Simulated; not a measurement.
# PtS2: N on a S site, part 4 of 4

What does N on a S site do to the electrons of PtS2 (P-3m1 host)? The defect is relaxed in a supercell and its densities are compared with the perfect crystal's.

DFT PBE, scalar-relativistic, plane waves, PAW.

### Step 5. Energy-resolved densities of the defect cell

File input.yaml:

```yaml
crystal:
  lattice:
    - [10.6296, 0.0, 0.0]
    - [-5.3148, 9.205504, 0.0]
    - [0.0, 0.0, 10.0776]
  atoms:
    - { symbol: Pt, position: [0.0041419961, 0.0082625233, 0.0006047431], spin: 0.03 }
    - { symbol: Pt, position: [0.0001258139, 0.0003406658, 0.4984582453] }
    - { symbol: Pt, position: [0.0041396691, 0.3293069491, 0.0007086799], spin: 0.03 }
    - { symbol: Pt, position: [0.0001453617, 0.3336609405, 0.4984430635] }
    - { symbol: Pt, position: [0.0003518411, 0.6668866447, 0.0081747224] }
    - { symbol: Pt, position: [0.0001087397, 0.6669884226, 0.4974929233] }
    - { symbol: Pt, position: [0.3331827751, 0.0002907752, 0.0032616097] }
    - { symbol: Pt, position: [0.3332972433, 0.0004981487, 0.4961608969] }
    - { symbol: Pt, position: [0.3251825256, 0.3293467387, 0.0006408798], spin: 0.03 }
    - { symbol: Pt, position: [0.3334330963, 0.3336501234, 0.4984292429] }
    - { symbol: Pt, position: [0.3331920647, 0.6663904692, 0.0032539851] }
    - { symbol: Pt, position: [0.3333134561, 0.6666996001, 0.4961469534] }
    - { symbol: Pt, position: [0.6670807631, 0.0002750749, 0.0033061124] }
    - { symbol: Pt, position: [0.6671237309, 0.0004979769, 0.4961433858] }
    - { symbol: Pt, position: [0.6665587153, 0.3330997942, 0.0082540628] }
    - { symbol: Pt, position: [0.6668090072, 0.3336969302, 0.4974995438] }
    - { symbol: Pt, position: [0.6665256772, 0.6669091354, 0.0082061302] }
    - { symbol: Pt, position: [0.6667972284, 0.666982269, 0.4975021639] }
    - { symbol: "N", position: [0.1111593468, 0.2222755615, 0.0741125561], spin: 0.51 }
    - { symbol: S, position: [0.1112205666, 0.2225432219, 0.6213291562] }
    - { symbol: S, position: [0.1121008259, 0.5510891328, 0.12629017], spin: 0.01 }
    - { symbol: S, position: [0.1117709733, 0.5565436814, 0.6201918996] }
    - { symbol: S, position: [0.1120166403, 0.8944609236, 0.1262265353], spin: 0.01 }
    - { symbol: S, position: [0.1117536274, 0.8890611933, 0.6202125788] }
    - { symbol: S, position: [0.4389583171, 0.2214107165, 0.126270649], spin: 0.01 }
    - { symbol: S, position: [0.4447042679, 0.2220324805, 0.6201951649] }
    - { symbol: S, position: [0.4389602084, 0.551072322, 0.1262834521], spin: 0.01 }
    - { symbol: S, position: [0.4446879052, 0.5565277512, 0.6201831826] }
    - { symbol: S, position: [0.4444651915, 0.8889837313, 0.1262486256] }
    - { symbol: S, position: [0.4445863625, 0.889247803, 0.6177288738], spin: 0.01 }
    - { symbol: S, position: [0.7824237132, 0.2214042578, 0.1263077187], spin: 0.01 }
    - { symbol: S, position: [0.7772442808, 0.2220214593, 0.6201695956] }
    - { symbol: S, position: [0.7778345879, 0.555666958, 0.1306886255] }
    - { symbol: S, position: [0.7779025604, 0.555875544, 0.6208119692] }
    - { symbol: S, position: [0.7824253149, 0.8944830122, 0.1262707929], spin: 0.01 }
    - { symbol: S, position: [0.7772415554, 0.8890685485, 0.6201989557] }
    - { symbol: S, position: [0.2213346619, 0.112440769, 0.37492467], spin: 0.01 }
    - { symbol: S, position: [0.2232698541, 0.1102713804, 0.8759661843], spin: 0.01 }
    - { symbol: S, position: [0.2213380225, 0.4427675399, 0.374917023], spin: 0.01 }
    - { symbol: S, position: [0.2232134261, 0.4464739571, 0.875977057], spin: 0.01 }
    - { symbol: S, position: [0.2217282461, 0.7778116035, 0.3739859618] }
    - { symbol: S, position: [0.2211274549, 0.7773262406, 0.8822031906] }
    - { symbol: S, position: [0.5559945371, 0.1120797496, 0.3739506147] }
    - { symbol: S, position: [0.5562033003, 0.1123732094, 0.8821988974] }
    - { symbol: S, position: [0.5553037868, 0.4445774795, 0.3757322989] }
    - { symbol: S, position: [0.5546861272, 0.4440774634, 0.8876005424], spin: 0.01 }
    - { symbol: S, position: [0.5560088828, 0.7778089414, 0.373999358] }
    - { symbol: S, position: [0.5562031564, 0.7773398597, 0.8822074394] }
    - { symbol: S, position: [0.8910257996, 0.1124350065, 0.3749002998], spin: 0.01 }
    - { symbol: S, position: [0.8869885772, 0.1102412924, 0.8760176533], spin: 0.01 }
    - { symbol: S, position: [0.8892115652, 0.4445871968, 0.3757217544] }
    - { symbol: S, position: [0.8894069811, 0.4440213522, 0.887634366], spin: 0.01 }
    - { symbol: S, position: [0.8891895902, 0.7784700989, 0.3757395945] }
    - { symbol: S, position: [0.8893376649, 0.7787244483, 0.8875816123], spin: 0.01 }
magnetization:
  spin_polarized: true
basis:
  ecutwfc: 420
  fft_grid_basis: typed
kpoints:
  mp_grid: { grid: [3, 3, 1] }
hamiltonian:
  xc: pbe
  pseudopotentials: { kind: paw }
scf:
  occupations: { method: gaussian, width: 0.05 }
  n_extra_bands: 20
output:
  forces: true
  stress: false
  eigenvalues: true
  bader: false
  write_density: false
  volumetric_format: npy
  populations: true
  band_densities:
    - { e_range: [-0.75, -0.14] }
    - { e_range: [0.14, 0.75] }
    - { e_range: [0.12, 0.34] }
  dos:
    e_range: [-30, 8]
    de: 0.02
    method: { smearing: { sigma: 0.03, scheme: gaussian } }
    projected: { site_lists: { "N": ["N"], Pt: [Pt], S: [S] } }
checkpoint:
  read: start.run
  write: ck
  compress: false
  write_wavefunctions: false
  write_every: 100000
```

Started as:

```sh
$ dft run input.yaml --threads 8 --pin off --max-ram 16384MiB --backend cpu --events-out ev --progress --plain --runs-dir out
```

Log, shortened:

```text
Warning: the band count 290 (scf.n_extra_bands) hosts the net moment |M| = 0.7600 μB (N_el = 539) but caps the reachable moment at 2·n_bands − N_el = 41.0000 μB, below the 324 bands that the automatic rule leaves for it — a moment growing past the seed, or the majority channel's smearing [...]
Warning: checkpoint.read: spin seed differs: saved 52f5b075e1db…, current 7f71516f9d9b…; the loaded state replaces the seed-built initial guess (but the starting_ns of a DFT+U solve that opens without the state's occupation matrices), so the run may converge into the producing seed's [...]
Warning: RAYON_NUM_THREADS=8 ignored (pool sized by the plan → 8); use --threads N
[...]
    42      S      6.2131     0.0048
    43      S      6.2252     0.0001
    44      S      6.2110     0.0065
    45      S      6.2176     0.0102
    46      S      6.2129     0.0048
    47      S      6.2251     0.0001
    48      S      6.2085     0.0057
    49      S      6.2010     0.0059
    50      S      6.2110     0.0065
    51      S      6.2174     0.0102
    52      S      6.2110     0.0065
    53      S      6.2175     0.0101
  spilling = 0.007617 (of n_electrons = 539.000000)
--- Band densities, each state counted as filled ---
  window                                       electrons  max residual (eV)  cut levels
  e_range: [-0.75, -0.14]            5.444444 + 4.555556             4.7e-6           0
  e_range: [0.14, 0.75]              2.222222 + 3.222222             2.7e-6           0
  e_range: [0.12, 0.34]              0.000000 + 1.000000             2.6e-6           0
```

Run time: 3.2 min. Hardware: 8 threads of Arm Neoverse V2, shared host; peak memory 11 GiB.

A state near the Fermi level.

- The state is partly localised: about 55 % lies on the atoms within 3.2 Å of the site, which are 15 % of all atoms; the largest shares are on the N atom at the site (30 %) and three Pt atoms 2.3 Å from the site (20 % together).
- Its character is S 3p (40 %), N 2p (35 %) and Pt 5d (20 %).
- The window holds 1 spin-orbital, empty, all of one spin.
- The perfect supercell's gap is 1.1 eV at this level.

### Step 6. The defect with charge -1

File input.yaml:

```yaml
crystal:
  lattice:
    - [10.6296, 0.0, 0.0]
    - [-5.3148, 9.205504, 0.0]
    - [0.0, 0.0, 10.0776]
  atoms:
    - { symbol: Pt, position: [0.0041419961, 0.0082625233, 0.0006047431], spin: 0.2 }
    - { symbol: Pt, position: [0.0001258139, 0.0003406658, 0.4984582453] }
    - { symbol: Pt, position: [0.0041396691, 0.3293069491, 0.0007086799], spin: 0.2 }
    - { symbol: Pt, position: [0.0001453617, 0.3336609405, 0.4984430635] }
    - { symbol: Pt, position: [0.0003518411, 0.6668866447, 0.0081747224] }
    - { symbol: Pt, position: [0.0001087397, 0.6669884226, 0.4974929233] }
    - { symbol: Pt, position: [0.3331827751, 0.0002907752, 0.0032616097] }
    - { symbol: Pt, position: [0.3332972433, 0.0004981487, 0.4961608969] }
    - { symbol: Pt, position: [0.3251825256, 0.3293467387, 0.0006408798], spin: 0.2 }
    - { symbol: Pt, position: [0.3334330963, 0.3336501234, 0.4984292429] }
    - { symbol: Pt, position: [0.3331920647, 0.6663904692, 0.0032539851] }
    - { symbol: Pt, position: [0.3333134561, 0.6666996001, 0.4961469534] }
    - { symbol: Pt, position: [0.6670807631, 0.0002750749, 0.0033061124] }
    - { symbol: Pt, position: [0.6671237309, 0.0004979769, 0.4961433858] }
    - { symbol: Pt, position: [0.6665587153, 0.3330997942, 0.0082540628] }
    - { symbol: Pt, position: [0.6668090072, 0.3336969302, 0.4974995438] }
    - { symbol: Pt, position: [0.6665256772, 0.6669091354, 0.0082061302] }
    - { symbol: Pt, position: [0.6667972284, 0.666982269, 0.4975021639] }
    - { symbol: "N", position: [0.1111593468, 0.2222755615, 0.0741125561], spin: 0.51 }
    - { symbol: S, position: [0.1112205666, 0.2225432219, 0.6213291562] }
    - { symbol: S, position: [0.1121008259, 0.5510891328, 0.12629017] }
    - { symbol: S, position: [0.1117709733, 0.5565436814, 0.6201918996] }
    - { symbol: S, position: [0.1120166403, 0.8944609236, 0.1262265353] }
    - { symbol: S, position: [0.1117536274, 0.8890611933, 0.6202125788] }
    - { symbol: S, position: [0.4389583171, 0.2214107165, 0.126270649] }
    - { symbol: S, position: [0.4447042679, 0.2220324805, 0.6201951649] }
    - { symbol: S, position: [0.4389602084, 0.551072322, 0.1262834521] }
    - { symbol: S, position: [0.4446879052, 0.5565277512, 0.6201831826] }
    - { symbol: S, position: [0.4444651915, 0.8889837313, 0.1262486256] }
    - { symbol: S, position: [0.4445863625, 0.889247803, 0.6177288738] }
    - { symbol: S, position: [0.7824237132, 0.2214042578, 0.1263077187] }
    - { symbol: S, position: [0.7772442808, 0.2220214593, 0.6201695956] }
    - { symbol: S, position: [0.7778345879, 0.555666958, 0.1306886255] }
    - { symbol: S, position: [0.7779025604, 0.555875544, 0.6208119692] }
    - { symbol: S, position: [0.7824253149, 0.8944830122, 0.1262707929] }
    - { symbol: S, position: [0.7772415554, 0.8890685485, 0.6201989557] }
    - { symbol: S, position: [0.2213346619, 0.112440769, 0.37492467] }
    - { symbol: S, position: [0.2232698541, 0.1102713804, 0.8759661843] }
    - { symbol: S, position: [0.2213380225, 0.4427675399, 0.374917023] }
    - { symbol: S, position: [0.2232134261, 0.4464739571, 0.875977057] }
    - { symbol: S, position: [0.2217282461, 0.7778116035, 0.3739859618] }
    - { symbol: S, position: [0.2211274549, 0.7773262406, 0.8822031906] }
    - { symbol: S, position: [0.5559945371, 0.1120797496, 0.3739506147] }
    - { symbol: S, position: [0.5562033003, 0.1123732094, 0.8821988974] }
    - { symbol: S, position: [0.5553037868, 0.4445774795, 0.3757322989] }
    - { symbol: S, position: [0.5546861272, 0.4440774634, 0.8876005424] }
    - { symbol: S, position: [0.5560088828, 0.7778089414, 0.373999358] }
    - { symbol: S, position: [0.5562031564, 0.7773398597, 0.8822074394] }
    - { symbol: S, position: [0.8910257996, 0.1124350065, 0.3749002998] }
    - { symbol: S, position: [0.8869885772, 0.1102412924, 0.8760176533] }
    - { symbol: S, position: [0.8892115652, 0.4445871968, 0.3757217544] }
    - { symbol: S, position: [0.8894069811, 0.4440213522, 0.887634366] }
    - { symbol: S, position: [0.8891895902, 0.7784700989, 0.3757395945] }
    - { symbol: S, position: [0.8893376649, 0.7787244483, 0.8875816123] }
magnetization:
  spin_polarized: true
total_charge: -1
basis:
  ecutwfc: 420
  fft_grid_basis: typed
kpoints:
  mp_grid: { grid: [3, 3, 1] }
hamiltonian:
  xc: pbe
  pseudopotentials: { kind: paw }
scf:
  occupations: { method: gaussian, width: 0.05 }
output:
  forces: true
  stress: false
  eigenvalues: true
  bader: true
  write_density: true
  volumetric_format: npy
  populations: true
```

Started as:

```sh
$ dft run input.yaml --threads 8 --pin off --max-ram 16384MiB --backend cpu --events-out ev --progress --plain --runs-dir out
```

Log, shortened:

```text
Warning: RAYON_NUM_THREADS=8 ignored (pool sized by the plan → 8); use --threads N
[...]
Pseudopotentials: kind: paw
Pseudopotential: Pt, paw, valence charge 18, recommended cutoff 420 eV (normal), Pt.paw
Pseudopotential: N, paw, valence charge 5, recommended cutoff 420 eV (normal), N.paw
Pseudopotential: S, paw, valence charge 6, recommended cutoff 420 eV (normal), S.paw
Functional definition: PBE
[...]
Crystal: 54 atoms, lattice volume = 986.101 Å³
Basis set: ecut = 420 eV, 19263 PW (Γ), exchange–correlation on 144×144×144 points (8 copies of the dense FFT grid, shifted against one another)
[...]
WARN: the starting moments were not kept: the SCF closed with an absolute magnetisation of 6.3e-5 μB, where they sum to 1.11 μB in size (4 sites). That is at most 0.1 of that sum. Measured as dr2_m measures the in/out step, that magnetisation stands 7.8e-10 eV from none, at or under the [...]
    40      S     -0.2422     0.0057     0.0000
    41      S     -0.2560     0.0057     0.0000
    42      S     -0.2423     0.0057     0.0000
    43      S     -0.2561     0.0057     0.0000
    44      S     -0.2417     0.0058     0.0000
    45      S     -0.2685     0.0056     0.0000
    46      S     -0.2422     0.0057     0.0000
    47      S     -0.2560     0.0057     0.0000
    48      S     -0.2250     0.0057     0.0000
    49      S     -0.2355     0.0060     0.0000
    50      S     -0.2417     0.0058     0.0000
    51      S     -0.2684     0.0057     0.0000
    52      S     -0.2416     0.0058     0.0000
    53      S     -0.2684     0.0056     0.0000
  estimated error of the sums over rays = 6.4e-4 e
```

It took 3.5 min on 8 threads of Arm Neoverse V2, shared host; peak memory 11 GiB.

### Step 7. Summary of results

This closing draws on all 4 parts.

| quantity | value |
| --- | --- |
| gap of the perfect supercell on its mesh | 1.09 eV |
| neutral defect | moment 1.00 μB, largest force 0.04 eV/Å |
| charge -1 | moment 0.00 μB, largest force 1.50 eV/Å |

The supercell carries 1.0 μB. The unpaired spin is localised: about 75 % lies on the atoms within 3.2 Å of the site, which are 15 % of all atoms; mostly on the N atom at the site (60 %). The state is partly localised: about 55 % lies on the atoms within 3.2 Å of the site, which are 15 % of all atoms; the largest shares are on the N atom at the site (30 %) and three Pt atoms 2.3 Å from the site (20 % together). Its character is S 3p (40 %), N 2p (35 %) and Pt 5d (20 %). In a cell this small the defect feels its images, so levels broaden into bands. A semilocal functional narrows the host's gap and tends to spread defect states. These runs have no spin-orbit coupling; with Pt it would split and shift bands.
